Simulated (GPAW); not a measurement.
**TiTeS in GPAW: the effect of functional**

Crystal: TiTeS.

```
Te Ti S
1.0
     3.60350    0.00000    0.00000
    -1.80175    3.12072    0.00000
     0.00000    0.00000    6.52559
Te Ti S
1 1 1
Direct
  0.00000 0.00000 0.74701
  0.33333 0.66667 0.03327
  0.66667 0.33333 0.21972
```

The cell comes from a database or a generator and needn't be the stable form of this composition.

Alike in all runs:

* Program: GPAW 26.7.0
* Task: band structure
* Cutoff: 600 eV
* Basis: pw
* k mesh: 7 × 7 × 4
* Occupations: fermi-dirac, width 0.05 eV
* Spin: no spin polarisation

**Question.** One run gave: pressure -0.2 GPa; largest force 0.03 eV/Å. Which functional did it use?
A. LDA
B. r2SCAN
C. PBEsol

**Answer.** B.

```csv
functional,potentials or basis,pressure (GPa),largest force (eV/Å)
r2SCAN,GPAW PAW data sets (gpaw-data 1.2.1),-0.2,0.03
LDA,the program's PAW data sets (release 1.2.1) made for this functional,-4.9,0.35
PBEsol,PAW data sets generated in the run's folder for this functional,-2.8,0.14
```

Caveats: the PAW data sets were made with another functional, which shifts forces and pressure a little (some runs); this functional lacks dispersion, which binds the layers, so the pressure and a relaxed spacing across them are unreliable (some runs).

Not every run made on this cell is shown here.

Wall times with 3 atoms in the input: LDA band structure, 82 s on one thread of Intel Xeon Platinum 8488C (Sapphire Rapids); PBEsol band structure, 1.9 min on one thread of Arm Neoverse V2; r2SCAN band structure, 6.9 min on one thread of Arm Neoverse V1. Each time covers all that its run computed. The hosts were shared, so the times are rough.
